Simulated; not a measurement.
# CHGaS (triplet): trial inputs and their diagnosis at a displaced geometry (v2)

3 inputs are run for CHGaS (triplet) as typed; the log has to tell whether the result can be used and what must change.

Method: the settings change from run to run; program: unnamed code, Gaussian basis.

26 further runs of the same task are left out: 2 for a known fault of the program, 10 that didn't finish, 14 set aside as unsound or not needed.

### 1 The system

The geometry is a PBE0/def2-TZVP stationary point (not a proven minimum) with its atoms shifted at random (size 0.100 Å). No spin-orbit coupling is included. The filled d shell of Ga may be among the frozen orbitals whatever the setting's name suggests; the logs give the count.

4 atoms, charge 0, spin multiplicity 3.

Atoms are counted from 1 here; the program's logs count them from 0.

Bond lengths: Ga1–C2 1.991 Å, C2–S3 1.700 Å, S3–H4 1.298 Å. Angles: Ga1–C2–S3 160.5°, C2–S3–H4 98.3°.

Geometry (Å):

```
Ga    0.0646   -0.2919    2.4209
C    -0.1003   -0.0758    0.4489
S    -0.0237   -0.4244   -1.2129
H     0.0595    0.7921   -1.6569
```

### 2 Try 1

File in.yaml:

```yaml
crystal:
  periodic: [false, false, false]
  atoms:
    - {symbol: Ga, position_ang: [0.064568, -0.291861, 2.420859]}
    - {symbol: C, position_ang: [-0.100349, -0.075768, 0.448882]}
    - {symbol: S, position_ang: [-0.023685, -0.424443, -1.212877]}
    - {symbol: H, position_ang: [0.059466, 0.792072, -1.656864]}
basis:
  gaussian: {orbitals: STO-3G}
magnetization: {spin_polarized: false, initial_magnetization: 2}
correlation: {method: fic_mrcisd_q, electrons: all, active_space: {window: {electrons: 8, orbitals: 5}}}
scf: {lower_state_search: off}
```

Launch:

```
dft run in.yaml --threads 1 --pin off --events-out ev --progress --plain --max-ram 2393MiB
```

Output:

```text
Functional definition: HF
  name "HF"
  cite "Fock, Z. Phys. 61, 126 (1930) doi:10.1007/BF01340294"
  parent pbe
  exchange = exact_x
  correlation = 0
these checks for a lower state are left out or cut short: stability, starts, cluster_reference, orbital_swaps, neighbouring_geometries, increment
350 factors; integrals over basis functions are off by at most 4.3e-5 eV
mean field evaluation 1: about -63451.5132 eV, gradient 9.7e0 eV
mean field evaluation 2: about -63451.5539 eV, gradient 9.7e0 eV
mean field evaluation 4: about -63452.7238 eV, gradient 4.1e0 eV
mean field evaluation 8: about -63453.5691 eV, gradient 1.0e0 eV
mean field evaluation 16: about -63453.6047 eV, gradient 3.5e-1 eV
mean field -63453.67210539 eV, -2331.8794394292 hartree, gradient 1.8e-6 eV, S^2 2.000000; 0 other end points of the search recorded, 0 dependent functions left out
[... 1 line left out ...]
state -63453.68105824 eV, -2331.8797684405 hartree
contracted CI cycle   1: correlation 0.00000000 eV, 0.0000000000 hartree, residual 1.21e1 eV
contracted CI cycle   2: correlation -3.48090101 eV, -0.1279207528 hartree, residual 4.38e0 eV
contracted CI cycle   3: correlation -4.23533210 eV, -0.1556455839 hartree, residual 3.41e0 eV
contracted CI cycle   4: correlation -4.77806702 eV, -0.1755907242 hartree, residual 3.19e0 eV
contracted CI cycle   5: correlation -5.16919268 eV, -0.1899643271 hartree, residual 2.29e0 eV
contracted CI cycle   6: correlation -1.15532467 eV, -0.0424573986 hartree, residual 8.27e0 eV
contracted CI cycle   7: correlation -2.52298724 eV, -0.0927180708 hartree, residual 2.65e0 eV
contracted CI cycle   8: correlation 0.86203781 eV, 0.0316793051 hartree, residual 1.42e1 eV
contracted CI cycle   9: correlation -2.52487491 eV, -0.0927874414 hartree, residual 2.22e0 eV
contracted CI cycle  10: correlation -2.85110637 eV, -0.1047762264 hartree, residual 3.22e0 eV
contracted CI cycle  11: correlation 2.88062322 eV, 0.1058609507 hartree, residual 1.73e1 eV
contracted CI cycle  12: correlation -2.86017566 eV, -0.1051095168 hartree, residual 4.02e0 eV
contracted CI cycle  13: correlation -0.89820704 eV, -0.0330084998 hartree, residual 6.50e0 eV
contracted CI cycle  14: correlation -1.75098105 eV, -0.0643473666 hartree, residual 4.06e0 eV
contracted CI cycle  15: correlation -2.94723009 eV, -0.1083087081 hartree, residual 6.49e0 eV
contracted CI cycle  16: correlation -4.34242775 eV, -0.1595812764 hartree, residual 5.06e0 eV
contracted CI cycle  17: correlation -4.79090871 eV, -0.1760626477 hartree, residual 1.94e0 eV
contracted CI cycle  18: correlation -4.99873804 eV, -0.1837002347 hartree, residual 2.28e0 eV
contracted CI cycle  19: correlation -5.16861840 eV, -0.1899432226 hartree, residual 2.01e0 eV
contracted CI cycle  20: correlation 5.57656446 eV, 0.2049349638 hartree, residual 1.49e1 eV
contracted CI cycle  21: correlation -5.20287447 eV, -0.1912021101 hartree, residual 2.57e0 eV
contracted CI cycle  22: correlation 5.57737119 eV, 0.2049646109 hartree, residual 1.48e1 eV
contracted CI cycle  23: correlation -5.20297746 eV, -0.1912058950 hartree, residual 2.61e0 eV
contracted CI cycle  24: correlation 5.57735080 eV, 0.2049638616 hartree, residual 1.48e1 eV
contracted CI cycle  25: correlation -5.20298346 eV, -0.1912061156 hartree, residual 2.62e0 eV
contracted CI cycle  26: correlation 5.57734168 eV, 0.2049635263 hartree, residual 1.48e1 eV
contracted CI cycle  27: correlation -5.20298590 eV, -0.1912062053 hartree, residual 2.62e0 eV
contracted CI cycle  28: correlation 5.57733769 eV, 0.2049633798 hartree, residual 1.48e1 eV
contracted CI cycle  29: correlation -5.20298697 eV, -0.1912062446 hartree, residual 2.63e0 eV
contracted CI cycle  30: correlation 5.57733595 eV, 0.2049633158 hartree, residual 1.48e1 eV
contracted CI cycle  31: correlation -5.20298744 eV, -0.1912062618 hartree, residual 2.63e0 eV
contracted CI cycle  32: correlation 5.57733519 eV, 0.2049632878 hartree, residual 1.48e1 eV
[... 226 lines left out ...]
contracted CI cycle 259: correlation -5.20298781 eV, -0.1912062752 hartree, residual 2.63e0 eV
contracted CI cycle 260: correlation 5.57733460 eV, 0.2049632661 hartree, residual 1.48e1 eV
contracted CI cycle 261: correlation -5.20298781 eV, -0.1912062752 hartree, residual 2.63e0 eV
contracted CI cycle 262: correlation 5.57733460 eV, 0.2049632661 hartree, residual 1.48e1 eV
contracted CI cycle 263: correlation -5.20298781 eV, -0.1912062752 hartree, residual 2.63e0 eV
contracted CI cycle 264: correlation 5.57733460 eV, 0.2049632661 hartree, residual 1.48e1 eV
contracted CI cycle 265: correlation -5.20298781 eV, -0.1912062752 hartree, residual 2.63e0 eV
contracted CI cycle 266: correlation 5.57733460 eV, 0.2049632661 hartree, residual 1.48e1 eV
contracted CI cycle 267: correlation -5.20298781 eV, -0.1912062752 hartree, residual 2.63e0 eV
contracted CI cycle 268: correlation 5.57733460 eV, 0.2049632661 hartree, residual 1.48e1 eV
contracted CI cycle 269: correlation -5.20298781 eV, -0.1912062752 hartree, residual 2.63e0 eV
contracted CI cycle 270: correlation 5.57733460 eV, 0.2049632661 hartree, residual 1.48e1 eV
contracted CI cycle 271: correlation -5.20298781 eV, -0.1912062752 hartree, residual 2.63e0 eV
contracted CI cycle 272: correlation 5.57733460 eV, 0.2049632661 hartree, residual 1.48e1 eV
contracted CI cycle 273: correlation -5.20298781 eV, -0.1912062752 hartree, residual 2.63e0 eV
contracted CI cycle 274: correlation 5.57733460 eV, 0.2049632661 hartree, residual 1.48e1 eV
contracted CI cycle 275: correlation -5.20298781 eV, -0.1912062752 hartree, residual 2.63e0 eV
contracted CI cycle 276: correlation 5.57733460 eV, 0.2049632661 hartree, residual 1.48e1 eV
contracted CI cycle 277: correlation -5.20298781 eV, -0.1912062752 hartree, residual 2.63e0 eV
contracted CI cycle 278: correlation 5.57733460 eV, 0.2049632661 hartree, residual 1.48e1 eV
contracted CI cycle 279: correlation -5.20298781 eV, -0.1912062752 hartree, residual 2.63e0 eV
contracted CI cycle 280: correlation 5.57733460 eV, 0.2049632661 hartree, residual 1.48e1 eV
contracted CI cycle 281: correlation -5.20298781 eV, -0.1912062752 hartree, residual 2.63e0 eV
contracted CI cycle 282: correlation 5.57733460 eV, 0.2049632661 hartree, residual 1.48e1 eV
contracted CI cycle 283: correlation -5.20298781 eV, -0.1912062752 hartree, residual 2.63e0 eV
contracted CI cycle 284: correlation 5.57733460 eV, 0.2049632661 hartree, residual 1.48e1 eV
contracted CI cycle 285: correlation -5.20298781 eV, -0.1912062752 hartree, residual 2.63e0 eV
contracted CI cycle 286: correlation 5.57733460 eV, 0.2049632661 hartree, residual 1.48e1 eV
contracted CI cycle 287: correlation -5.20298781 eV, -0.1912062752 hartree, residual 2.63e0 eV
contracted CI cycle 288: correlation 5.57733460 eV, 0.2049632661 hartree, residual 1.48e1 eV
contracted CI cycle 289: correlation -5.20298781 eV, -0.1912062752 hartree, residual 2.63e0 eV
contracted CI cycle 290: correlation 5.57733460 eV, 0.2049632661 hartree, residual 1.48e1 eV
contracted CI cycle 291: correlation -5.20298781 eV, -0.1912062752 hartree, residual 2.63e0 eV
contracted CI cycle 292: correlation 5.57733460 eV, 0.2049632661 hartree, residual 1.48e1 eV
contracted CI cycle 293: correlation -5.20298781 eV, -0.1912062752 hartree, residual 2.63e0 eV
contracted CI cycle 294: correlation 5.57733460 eV, 0.2049632661 hartree, residual 1.48e1 eV
contracted CI cycle 295: correlation -5.20298781 eV, -0.1912062752 hartree, residual 2.63e0 eV
contracted CI cycle 296: correlation 5.57733460 eV, 0.2049632661 hartree, residual 1.48e1 eV
contracted CI cycle 297: correlation -5.20298781 eV, -0.1912062752 hartree, residual 2.63e0 eV
contracted CI cycle 298: correlation 5.57733460 eV, 0.2049632661 hartree, residual 1.48e1 eV
contracted CI cycle 299: correlation -5.20298781 eV, -0.1912062752 hartree, residual 2.63e0 eV
contracted CI cycle 300: correlation 5.57733460 eV, 0.2049632661 hartree, residual 1.48e1 eV
state -63453.68105824 eV, -2331.8797684405 hartree; corrected -63441.35076304 eV, -2331.4266384497 hartree
WARN: 1 active orbitals are nearly empty or full. The corrections depend on them more than the energy does, and are more stable in an active space without them
WARN: the results are in doubt because the state at -63453.68105824 eV, -2331.8797684405 hartree has the weight 0.45 in contracted CI; more orbitals belong in the active space
WARN: the results are in doubt because the states' residual is 1.5e1 eV, above 3.7e-3 eV
Total energy: -63441.35076304 eV, -2331.4266384497 hartree
In doubt: the state at -63453.68105824 eV, -2331.8797684405 hartree has the weight 0.45 in contracted CI; more orbitals belong in the active space
In doubt: the states' residual is 1.5e1 eV, above 3.7e-3 eV
Checks for a lower state left out: stability, starts, cluster_reference, orbital_swaps, neighbouring_geometries, increment
```

Run time: 25 s. Hardware: 1 thread of Arm Neoverse N1, shared host.

What is wrong: The run did not converge.

### 3 Try 2

File in.yaml:

```yaml
crystal:
  periodic: [false, false, false]
  atoms:
    - {symbol: Ga, position_ang: [0.064568, -0.291861, 2.420859]}
    - {symbol: C, position_ang: [-0.100349, -0.075768, 0.448882]}
    - {symbol: S, position_ang: [-0.023685, -0.424443, -1.212877]}
    - {symbol: H, position_ang: [0.059466, 0.792072, -1.656864]}
basis:
  gaussian: {orbitals: cc-pVDZ}
magnetization: {spin_polarized: false, initial_magnetization: 2}
correlation: {active_space: {window: {electrons: 4, orbitals: 4}, states: [{multiplicity: 3, irrep: E1u, weights: [1]}]}}
accuracy: high
scf: {lower_state_search: off}
```

The command is unchanged.

Output:

```text
Functional definition: HF
  name "HF"
  cite "Fock, Z. Phys. 61, 126 (1930) doi:10.1007/BF01340294"
  parent pbe
  exchange = exact_x
  correlation = 0
these checks for a lower state are left out or cut short: stability, starts, cluster_reference, orbital_swaps, neighbouring_geometries, increment
1342 factors; integrals over basis functions are off by at most 4.4e-9 eV
mean field evaluation 1: about -64193.0011 eV, gradient 1.3e1 eV
mean field evaluation 2: about -64193.0091 eV, gradient 1.3e1 eV
mean field evaluation 4: about -64194.4010 eV, gradient 4.0e0 eV
mean field evaluation 8: about -64194.5578 eV, gradient 2.2e-1 eV
mean field -64194.55933829 eV, -2359.1065430470 hartree, gradient 6.5e-8 eV, S^2 2.000000; 0 other end points of the search recorded, 0 dependent functions left out
reference -64194.55933829 eV, -2359.1065430470 hartree; 28, 26 occupied and 36, 38 virtual orbitals, 1342 factors
Error: the irrep E1u is not accepted for these orbitals, which take A, or 1 to 1
```

It took 3.7 s on 1 thread of Arm Neoverse N1, shared host.

**Diagnosis.** The run stopped with an error. The symmetry label isn't in the molecule's group. To mend it, name an irrep that the log lists.

### 4 Try 3

File in.yaml:

```yaml
crystal:
  periodic: [false, false, false]
  atoms:
    - {symbol: Ga, position_ang: [0.064568, -0.291861, 2.420859]}
    - {symbol: C, position_ang: [-0.100349, -0.075768, 0.448882]}
    - {symbol: S, position_ang: [-0.023685, -0.424443, -1.212877]}
    - {symbol: H, position_ang: [0.059466, 0.792072, -1.656864]}
basis:
  gaussian: {orbitals: aug-cc-pVTZ}
magnetization: {spin_polarized: false, initial_magnetization: 2}
correlation: {method: ccsdtq, electrons: all}
```

Launched as before.

Output:

```text
Functional definition: HF
  name "HF"
  cite "Fock, Z. Phys. 61, 126 (1930) doi:10.1007/BF01340294"
  parent pbe
  exchange = exact_x
  correlation = 0
2045 factors; integrals over basis functions are off by at most 1.9e-7 eV
mean field evaluation 1: about -64194.9912 eV, gradient 1.9e1 eV
mean field evaluation 2: about -64194.9975 eV, gradient 1.9e1 eV
mean field evaluation 4: about -64196.9914 eV, gradient 4.4e0 eV
mean field evaluation 8: about -64197.2222 eV, gradient 3.5e-1 eV
mean field evaluation 16: about -64197.2261 eV, gradient 1.8e-6 eV
mean field evaluation 32: about -64194.8720 eV, gradient 3.6e0 eV
mean field evaluation 64: about -64193.0970 eV, gradient 4.9e0 eV
mean field evaluation 96: about -64193.9834 eV, gradient 2.4e-3 eV
mean field evaluation 128: about -64194.9599 eV, gradient 3.3e0 eV
mean field evaluation 160: about -64193.1187 eV, gradient 9.1e0 eV
mean field evaluation 192: about -64193.2252 eV, gradient 4.2e0 eV
mean field -64197.22607705 eV, -2359.2045438890 hartree, gradient 1.8e-6 eV, S^2 2.000000; 5 other end points of the search recorded, 0 dependent functions left out
mean field evaluation 224: about -64197.5070 eV, gradient 1.9e-1 eV
```

Run time: 2.8 min. Hardware: 1 thread of Arm Neoverse N1, shared host.

What is wrong: The run was cut at its time limit. The job is too large for the time given. Cure: a smaller basis or space, or a lower level; a longer limit helps only where the log shows it near its end.

### 5 Summary

| try | level | ended | cause | time |
| --- | --- | --- | --- | --- |
| 1 | MRCISD+Q(8,5)/STO-3G | not converged | see the log | 25 s |
| 2 | CASSCF(4,4)/cc-pVDZ | stopped by an error | the symmetry label isn't in the molecule's group | 3.7 s |
| 3 | CCSDTQ on ROHF/aug-cc-pVTZ | cut at its time limit | the job is too large for the time given | 2.8 min |

1 not converged, 1 stopped by an error, 1 cut at its time limit.
